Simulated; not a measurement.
# Ni2Ge: a frozen normal mode, part 2 of 2

The task, for Ni2Ge: trace the energy along mode 4.

DFT PBEsol, scalar-relativistic, plane waves, PAW. The steps go on from the part before.

### Step 8. x = 0.263 Å

The input, input.yaml:

```yaml
crystal:
  lattice:
    - [3.9719628383, 0.0, 0.0]
    - [-1.9859814191, 3.4398207208, 0.0]
    - [0.0, 0.0, 5.014059427]
  atoms:
    - { symbol: Ni, position: [0.6666666667, 0.3333333333, 0.30235279] }
    - { symbol: Ni, position: [0.3333333333, 0.6666666667, 0.69764721] }
    - { symbol: Ni, position: [0.0, 0.0, 0.0] }
    - { symbol: Ni, position: [0.0, 0.0, 0.5] }
    - { symbol: Ge, position: [0.6666666667, 0.3333333333, 0.7964555782] }
    - { symbol: Ge, position: [0.3333333333, 0.6666666667, 0.2035444218] }
basis:
  ecutwfc: 420
kpoints:
  mp_grid: { grid: [12, 12, 10] }
hamiltonian:
  xc: pbesol
scf:
  occupations: { method: gaussian, width: 0.15 }
output:
  forces: true
  stress: true
  eigenvalues: true
  write_density: true
  write_potential: true
  elf: true
  volumetric_format: npy
```

Run with:

```sh
$ dft run input.yaml --threads 2 --pin off --max-ram 5120MiB --backend cpu --events-out ev --progress --plain --runs-dir out
```

The program printed:

```text
[... 33 lines left out ...]
SCF 1 converged in 8 iterations: F = -31728.634785 eV  dr2 = 1.97e-8
SCF converged after 8 iterations
Free energy (F): -31728.634785 eV
Harris-Foulkes:  -31728.634785 eV  (|F-HF|=1.35e-8)
Internal energy: -31728.592772 eV  (E = F + TS)
E sigma→0 (E₀):  -31728.613779 eV
Entropy (-TS):   -0.042013 eV (-7.002 meV/atom)
Fermi energy:    18.275989 eV
--- Per-component energies (eV) ---
  E_band       = -1172.449742
  E_kinetic    = 1370.948662
  E_local      = -17737.111772  (includes V_loc(G=0)·N_el)
  E_nonlocal   = 3407.554142
  E_hartree    = 7557.835313
  E_xc         = -491.829378
  E_vxc        = -572.269560  (∫ρ·V_xc dr)
  E_paw        = -10358.296321  (= ΣΔE_a)
  E_vpaw       = -2757.232235  (= ΣTr[D̂ρ^β])
  E_aug_tail   = 0.002412  (compensation charges beyond the density's cutoff)
  E_ewald      = -15480.320857
  E_core_change = 2.625028  (= ΣΔE_core)
  E_smearing   = -0.042013  (= −TS)
  E_closure    = 0.000000  (closes the sum)
  Σ components = -31728.634785   (vs F -31728.634785, Δ=0.00e0)
--- Forces (eV/Å), atoms counted from 1 ---
  atom   1  Ni     0.00000000    -0.00000000    -0.46537762
  atom   2  Ni    -0.00000000     0.00000000     0.46537762
  atom   3  Ni    -0.00000000     0.00000000     0.00000000
  atom   4  Ni     0.00000000    -0.00000000     0.00000000
  atom   5  Ge    -0.00000000     0.00000000    -0.65867197
  atom   6  Ge     0.00000000    -0.00000000     0.65867197
  max |Σ_I F_I| component: 1.85e-17 eV/Å
--- Stress (GPa, compression-positive) ---
       -0.309711      -0.000000      -0.000000
       -0.000000      -0.309711       0.000000
        0.000000       0.000000      -0.897666
  P = ⅓ Tr σ = -0.5057 GPa (-5.057 kbar)
--- Band table (eV; the first three rows and the last of 162) ---
  k-point 0: bands = ["-84.7339", "-84.7237", "-84.7235", "-84.3529", "-45.3307", "-45.3307", "-45.3137", "-45.3137", "-45.3040", "-45.3040", "-45.2723", "-45.2661", "-45.2533", "-44.9505", "-44.8915", "-44.8915", "-6.6463", "-6.6255", "-6.6255", "-6.6189", "-6.6080", "-6.6080", "-6.5830", "-6.5830", "-6.5552", "-6.5552", "5.0505", "9.5001", "11.7319", "13.4491", "13.4491", "14.6346", "14.6346", "14.7835", "14.7835", "14.8908", "15.3473", "15.3473", "16.4598", "16.4598", "16.6538", "16.7422", "16.7422", "16.8762", "17.3947", "17.3947", "17.5860", "17.5860", "18.4587", "19.6382", "20.8409", "20.8409", "20.9346", "20.9346", "22.3022", "22.5805", "23.0527", "23.0527", "27.1471", "27.1471"]
  k-point 1: bands = ["-84.7338", "-84.7240", "-84.7232", "-84.3529", "-45.3306", "-45.3306", "-45.3137", "-45.3137", "-45.3040", "-45.3040", "-45.2723", "-45.2653", "-45.2531", "-44.9514", "-44.8915", "-44.8915", "-6.6460", "-6.6252", "-6.6252", "-6.6185", "-6.6084", "-6.6084", "-6.5829", "-6.5829", "-6.5553", "-6.5553", "5.1054", "9.2290", "11.9732", "13.4540", "13.4540", "14.5103", "14.5103", "14.9050", "14.9050", "14.9195", "15.3472", "15.3472", "16.4622", "16.4622", "16.6007", "16.7624", "16.7624", "16.9228", "17.3923", "17.3923", "17.5670", "17.5670", "18.5055", "19.6090", "20.8757", "20.8757", "20.9656", "20.9656", "21.9100", "22.9769", "22.9769", "23.0379", "26.4007", "26.4007"]
  k-point 2: bands = ["-84.7337", "-84.7243", "-84.7230", "-84.3530", "-45.3304", "-45.3304", "-45.3138", "-45.3138", "-45.3041", "-45.3041", "-45.2724", "-45.2633", "-45.2527", "-44.9540", "-44.8915", "-44.8915", "-6.6451", "-6.6243", "-6.6243", "-6.6175", "-6.6095", "-6.6095", "-6.5824", "-6.5824", "-6.5553", "-6.5553", "5.2667", "8.6457", "12.4712", "13.4682", "13.4682", "14.3456", "14.3456", "14.9912", "15.0577", "15.0577", "15.3496", "15.3496", "16.4752", "16.4752", "16.4895", "16.8127", "16.8127", "16.9591", "17.3861", "17.3861", "17.5132", "17.5132", "18.6268", "19.6261", "20.9517", "20.9517", "21.0744", "21.0744", "21.5559", "22.7963", "22.7963", "23.5642", "25.4841", "25.4841"]
  k-point 161: bands = ["-84.7326", "-84.7240", "-84.7240", "-84.3534", "-45.3323", "-45.3323", "-45.3182", "-45.3122", "-45.3065", "-45.3065", "-45.2616", "-45.2616", "-45.2530", "-44.9576", "-44.8912", "-44.8912", "-6.6271", "-6.6271", "-6.6264", "-6.6071", "-6.6071", "-6.5935", "-6.5934", "-6.5758", "-6.5758", "-6.5605", "8.5254", "8.5254", "11.6673", "11.6673", "11.9936", "13.0262", "14.7425", "14.7425", "15.3117", "15.5434", "15.5434", "15.5877", "15.8447", "15.8447", "16.0001", "16.4634", "16.5466", "16.5466", "17.1346", "17.1346", "17.2419", "17.3914", "17.3914", "17.5094", "17.9526", "17.9526", "23.4641", "23.4641", "24.7696", "24.7696", "25.8189", "26.4266", "26.8783", "26.8783"]
```

It took 33 s on 2 threads of Arm Neoverse V1, shared host; peak memory 0.71 GiB.

Density in a lattice plane of the grid's cell (edges 3.97 and 5.01 Å, at 0.333 of the third edge), which holds Ni and Ge.

Values in e/Å³, 12 rows by 10 columns:
```
 0.26  0.26  0.27  0.25  0.30  0.53  1.62  2.20  0.74  0.34
 0.30  0.26  0.26  0.27  0.38  1.24 15.84 27.84  2.83  0.51
 0.32  0.29  0.29  0.29  0.39  1.17 13.60 23.69  2.55  0.50
 0.28  0.31  0.32  0.28  0.31  0.50  1.31  1.70  0.67  0.35
 0.25  0.30  0.32  0.26  0.24  0.28  0.36  0.37  0.31  0.24
 0.24  0.29  0.30  0.25  0.22  0.28  0.40  0.43  0.32  0.23
 0.25  0.27  0.27  0.25  0.28  0.70  3.42  4.65  1.23  0.33
 0.29  0.28  0.28  0.27  0.37  2.21 23.47 36.79  5.34  0.53
 0.31  0.32  0.33  0.30  0.38  1.84 17.38 26.79  4.22  0.51
 0.29  0.34  0.35  0.30  0.30  0.53  1.87  2.43  0.81  0.32
 0.26  0.33  0.34  0.28  0.23  0.26  0.35  0.36  0.29  0.23
 0.25  0.30  0.31  0.25  0.23  0.28  0.36  0.38  0.31  0.24
```
Columns run along the first of these edges and rows up along the second, over one cell in 10 and 12 even steps from the bottom left corner. Atoms in the plane (fractional): Ni at (0.67, 0.30), Ge at (0.67, 0.80).

ELF in the same plane.

Values, 12 rows by 10 columns:
```
0.30 0.22 0.21 0.27 0.38 0.34 0.24 0.21 0.32 0.38
0.39 0.26 0.25 0.33 0.41 0.29 0.02 0.02 0.17 0.39
0.39 0.23 0.21 0.31 0.43 0.30 0.04 0.02 0.19 0.40
0.32 0.22 0.21 0.27 0.41 0.36 0.28 0.25 0.34 0.41
0.26 0.23 0.23 0.24 0.31 0.38 0.37 0.37 0.38 0.34
0.22 0.20 0.20 0.22 0.25 0.22 0.19 0.19 0.20 0.24
0.26 0.24 0.23 0.26 0.22 0.19 0.28 0.30 0.22 0.18
0.32 0.35 0.35 0.35 0.20 0.25 0.51 0.60 0.32 0.18
0.39 0.42 0.41 0.42 0.24 0.24 0.46 0.53 0.30 0.19
0.39 0.41 0.40 0.41 0.29 0.18 0.24 0.25 0.20 0.23
0.30 0.32 0.32 0.32 0.29 0.25 0.25 0.25 0.25 0.27
0.24 0.22 0.22 0.23 0.29 0.37 0.37 0.36 0.37 0.32
```
Columns run along the first of these edges and rows up along the second, over one cell in 10 and 12 even steps from the bottom left corner. Atoms in the plane (fractional): Ni at (0.67, 0.30), Ge at (0.67, 0.80).

Both are smooth fields of the valence electrons: close to the nuclei they are not physical.

### Step 9. At x = 0.188 Å

The input, input.yaml:

```yaml
crystal:
  lattice:
    - [3.9719628383, 0.0, 0.0]
    - [-1.9859814191, 3.4398207208, 0.0]
    - [0.0, 0.0, 5.014059427]
  atoms:
    - { symbol: Ni, position: [0.6666666667, 0.3333333333, 0.28739485] }
    - { symbol: Ni, position: [0.3333333333, 0.6666666667, 0.71260515] }
    - { symbol: Ni, position: [0.0, 0.0, 0.0] }
    - { symbol: Ni, position: [0.0, 0.0, 0.5] }
    - { symbol: Ge, position: [0.6666666667, 0.3333333333, 0.7831825558] }
    - { symbol: Ge, position: [0.3333333333, 0.6666666667, 0.2168174442] }
basis:
  ecutwfc: 420
kpoints:
  mp_grid: { grid: [12, 12, 10] }
hamiltonian:
  xc: pbesol
scf:
  occupations: { method: gaussian, width: 0.15 }
output:
  forces: true
  stress: true
  eigenvalues: true
```

Run with:

```sh
$ dft run input.yaml --threads 2 --pin off --max-ram 5120MiB --backend cpu --events-out ev --progress --plain --runs-dir out
```

The program printed (excerpt; [...] marks lines left out):

```text
Warning: RAYON_NUM_THREADS=2 ignored (pool sized by the plan → 2); use --threads N
[...]
[... 4 set-up lines as earlier in the session ...]
[...]
Crystal: 6 atoms, lattice volume = 68.506 Å³
Basis set: ecut = 420 eV, 1385 PW (Γ), exchange–correlation on 54×54×72 points (8 copies of the dense FFT grid, shifted against one another)
Bands: 60, of which v1, the nominal top of the filled ones, is band 50 counted from 1 (49 counted from 0)
[... 2 set-up lines as earlier in the session ...]
k-points: 162 of 1440
[...]
SCF iter   1: F=—  HF=-31728.796018 eV  |F-HF|=—  |Δ(HF+E_count)|=         —  Δρ=2.05e-2  dr2=1.62e-1  ethr=1.77e-3  ⟨swp⟩=5.4  Hψ=29981  notcnv=0  defer=124
[...]
SCF iter   8: F=-31728.769792 eV  HF=-31728.769792 eV  |F-HF|=1.85e-8  |Δ(HF+E_count)|=   8.97e-8  Δρ=5.77e-6  dr2=2.52e-8  ethr=1.00e-10  ⟨swp⟩=7.7  Hψ=42227  notcnv=0
[...]
SCF converged after 8 iterations
Free energy (F): -31728.769792 eV
[...]
E sigma→0 (E₀):  -31728.749145 eV
Entropy (-TS):   -0.041294 eV (-6.882 meV/atom)
Fermi energy:    18.255046 eV
[...]
--- Forces (eV/Å), atoms counted from 1 ---
  atom   1  Ni    -0.00000000     0.00000000    -0.35378575
  atom   2  Ni     0.00000000    -0.00000000     0.35378575
  atom   3  Ni     0.00000000     0.00000000     0.00000000
  atom   4  Ni    -0.00000000     0.00000000     0.00000000
  atom   5  Ge    -0.00000000     0.00000000    -0.44386078
  atom   6  Ge     0.00000000    -0.00000000     0.44386078
[...]
--- Stress (GPa, compression-positive) ---
       -0.281608      -0.000000      -0.000000
       -0.000000      -0.281608       0.000000
       -0.000000       0.000000      -0.389710
  P = ⅓ Tr σ = -0.3176 GPa (-3.176 kbar)
--- Band table (eV; the first three rows and the last of 162) ---
[...]
```

Run time: 25 s. Hardware: 2 threads of Arm Neoverse V1, shared host; peak memory 0.72 GiB.

### Step 10. x = 0.113 Å

The input, input.yaml:

```yaml
crystal:
  lattice:
    - [3.9719628383, 0.0, 0.0]
    - [-1.9859814191, 3.4398207208, 0.0]
    - [0.0, 0.0, 5.014059427]
  atoms:
    - { symbol: Ni, position: [0.6666666667, 0.3333333333, 0.27243691] }
    - { symbol: Ni, position: [0.3333333333, 0.6666666667, 0.72756309] }
    - { symbol: Ni, position: [0.0, 0.0, 0.0] }
    - { symbol: Ni, position: [0.0, 0.0, 0.5] }
    - { symbol: Ge, position: [0.6666666667, 0.3333333333, 0.7699095335] }
    - { symbol: Ge, position: [0.3333333333, 0.6666666667, 0.2300904665] }
basis:
  ecutwfc: 420
kpoints:
  mp_grid: { grid: [12, 12, 10] }
hamiltonian:
  xc: pbesol
scf:
  occupations: { method: gaussian, width: 0.15 }
output:
  forces: true
  stress: true
  eigenvalues: true
```

Run with:

```sh
$ dft run input.yaml --threads 2 --pin off --max-ram 5120MiB --backend cpu --events-out ev --progress --plain --runs-dir out
```

The program printed (excerpt; [...] marks lines left out):

```text
[...]
SCF converged after 8 iterations
Free energy (F): -31728.859067 eV
[...]
E sigma→0 (E₀):  -31728.838064 eV
Entropy (-TS):   -0.042006 eV (-7.001 meV/atom)
Fermi energy:    18.245215 eV
[...]
--- Forces (eV/Å), atoms counted from 1 ---
  atom   1  Ni    -0.00000000     0.00000000    -0.21920441
  atom   2  Ni     0.00000000    -0.00000000     0.21920441
  atom   3  Ni     0.00000000     0.00000000     0.00000000
  atom   4  Ni     0.00000000     0.00000000     0.00000000
  atom   5  Ge    -0.00000000     0.00000000    -0.25304993
  atom   6  Ge     0.00000000    -0.00000000     0.25304993
[...]
--- Stress (GPa, compression-positive) ---
       -0.113831      -0.000000      -0.000000
       -0.000000      -0.113831       0.000000
       -0.000000       0.000000      -0.087931
  P = ⅓ Tr σ = -0.1052 GPa (-1.052 kbar)
--- Band table (eV; the first three rows and the last of 162) ---
[...]
```

Wall time 25 s (2 threads of Arm Neoverse V1, shared host); peak memory 0.72 GiB.

### Step 11. Point x = 0.037 Å

The input, input.yaml:

```yaml
crystal:
  lattice:
    - [3.9719628383, 0.0, 0.0]
    - [-1.9859814191, 3.4398207208, 0.0]
    - [0.0, 0.0, 5.014059427]
  atoms:
    - { symbol: Ni, position: [0.6666666667, 0.3333333333, 0.25747897] }
    - { symbol: Ni, position: [0.3333333333, 0.6666666667, 0.74252103] }
    - { symbol: Ni, position: [0.0, 0.0, 0.0] }
    - { symbol: Ni, position: [0.0, 0.0, 0.5] }
    - { symbol: Ge, position: [0.6666666667, 0.3333333333, 0.7566365112] }
    - { symbol: Ge, position: [0.3333333333, 0.6666666667, 0.2433634888] }
basis:
  ecutwfc: 420
kpoints:
  mp_grid: { grid: [12, 12, 10] }
hamiltonian:
  xc: pbesol
scf:
  occupations: { method: gaussian, width: 0.15 }
output:
  forces: true
  stress: true
  eigenvalues: true
```

Run with:

```sh
$ dft run input.yaml --threads 2 --pin off --max-ram 5120MiB --backend cpu --events-out ev --progress --plain --runs-dir out
```

The program printed (excerpt; [...] marks lines left out):

```text
[...]
SCF converged after 8 iterations
Free energy (F): -31728.903326 eV
[...]
E sigma→0 (E₀):  -31728.881998 eV
Entropy (-TS):   -0.042656 eV (-7.109 meV/atom)
Fermi energy:    18.241433 eV
[...]
--- Forces (eV/Å), atoms counted from 1 ---
  atom   1  Ni    -0.00000000     0.00000000    -0.07428903
  atom   2  Ni     0.00000000    -0.00000000     0.07428903
  atom   3  Ni     0.00000000     0.00000000     0.00000000
  atom   4  Ni     0.00000000     0.00000000     0.00000000
  atom   5  Ge     0.00000000     0.00000000    -0.08205721
  atom   6  Ge     0.00000000    -0.00000000     0.08205721
[...]
--- Stress (GPa, compression-positive) ---
        0.013080      -0.000000       0.000000
       -0.000000       0.013080       0.000000
       -0.000000       0.000000       0.052188
  P = ⅓ Tr σ = 0.0261 GPa (0.261 kbar)
--- Band table (eV; the first three rows and the last of 162) ---
[...]
```

Wall time 26 s (2 threads of Arm Neoverse V1, shared host); peak memory 0.72 GiB.

### Step 12. All points together

Collected from the runs (energy zero: the undisturbed cell):

| x (Å) | ΔE (meV/cell) | force along the mode (eV/Å) | pressure (GPa) |
| --- | --- | --- | --- |
| -0.300 | 358.1 | 2.378 | -0.5 |
| -0.150 | 88.7 | 1.190 | -0.2 |
| 0.000 | 0.0 | 0.000 | 0.0 |
| 0.037 | 5.5 | -0.294 | 0.0 |
| 0.075 | 22.1 | -0.589 | 0.0 |
| 0.113 | 49.8 | -0.887 | -0.1 |
| 0.188 | 139.1 | -1.495 | -0.3 |
| 0.225 | 200.9 | -1.801 | -0.4 |
| 0.263 | 274.1 | -2.100 | -0.5 |

Not run, since symmetry makes them alike: 0.300 repeats -0.300, -0.225 repeats 0.225, 0.150 repeats -0.150, -0.075 repeats 0.075. Energy, pressure and gap are the same there.

### Step 13. Outcome

The summary covers parts 1 to 2.

| quantity | value |
| --- | --- |
| harmonic wavenumber of the mode | 96 cm⁻¹ |
| the same from the force at an amplitude of 0.037 Å | 96 cm⁻¹ |

What this shows: The force at the smallest amplitude gives 96 cm⁻¹ against 96 cm⁻¹ from the phonon run, so the curve is close to a parabola there. No sampled point lies below the undisturbed cell. Spin polarisation is off in the runs that give these values; a magnetic solution could lie lower.
